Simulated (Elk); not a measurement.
**NaF (Villiaumite) under changes of volume**

One of the cells (12.737 Å³/atom); the others are scaled copies at fixed shape and fractional positions:

```xyz
2
Lattice="0.0000 2.3354 2.3354 2.3354 0.0000 2.3354 2.3354 2.3354 0.0000" Properties=species:S:1:pos:R:3 pbc="T T T"
Na    0.0000    0.0000    0.0000
F     2.3354    2.3354    2.3354
```

- Program: Elk 11.2.3 (patched build)
- Functional: PBE
- Potentials or basis: APW+lo converged
- rgkmax: 10
- k mesh: 10 × 10 × 10
- Occupations: fermi-dirac, width 0.05 eV
- Spin: no spin polarisation

| volume (Å³/atom) | energy over the lowest point (meV/atom) | gap on the mesh (eV) |
| --- | --- | --- |
| 11.738 | ? | ? |
| 11.988 | 12.77 | 6.51 |
| 12.237 | 6.97 | 6.40 |
| 12.737 | 0.76 | 6.18 |
| 12.987 | 0.00 | 6.08 |
| 13.236 | 0.60 | 5.98 |

Problem. What does the run at 11.738 Å³/atom give?

Solution. Energy over the lowest point 20.64 meV/atom; gap on the mesh 6.63 eV.

Worked out: A Birch-Murnaghan fit of order 3 (a polynomial in V^(-2/3)) to the other rows has its minimum at 13.00 Å³/atom with B0 = V·E''(V) = 45 GPa and B' = 4.6. It gives 20.68 meV/atom at 11.738 Å³/atom, against the run's 20.64. 

Energies are extrapolated to zero smearing.

A mesh can miss the band edges.

Cost: 6 timed runs behind this (PBE equation of state; inputs of 2 atoms) took 22 to 25 s of wall time each (median 23 s), on 4 threads of Arm Neoverse V1. Launch command: `OMP_NUM_THREADS=4 elk`. The hosts were shared with other jobs.
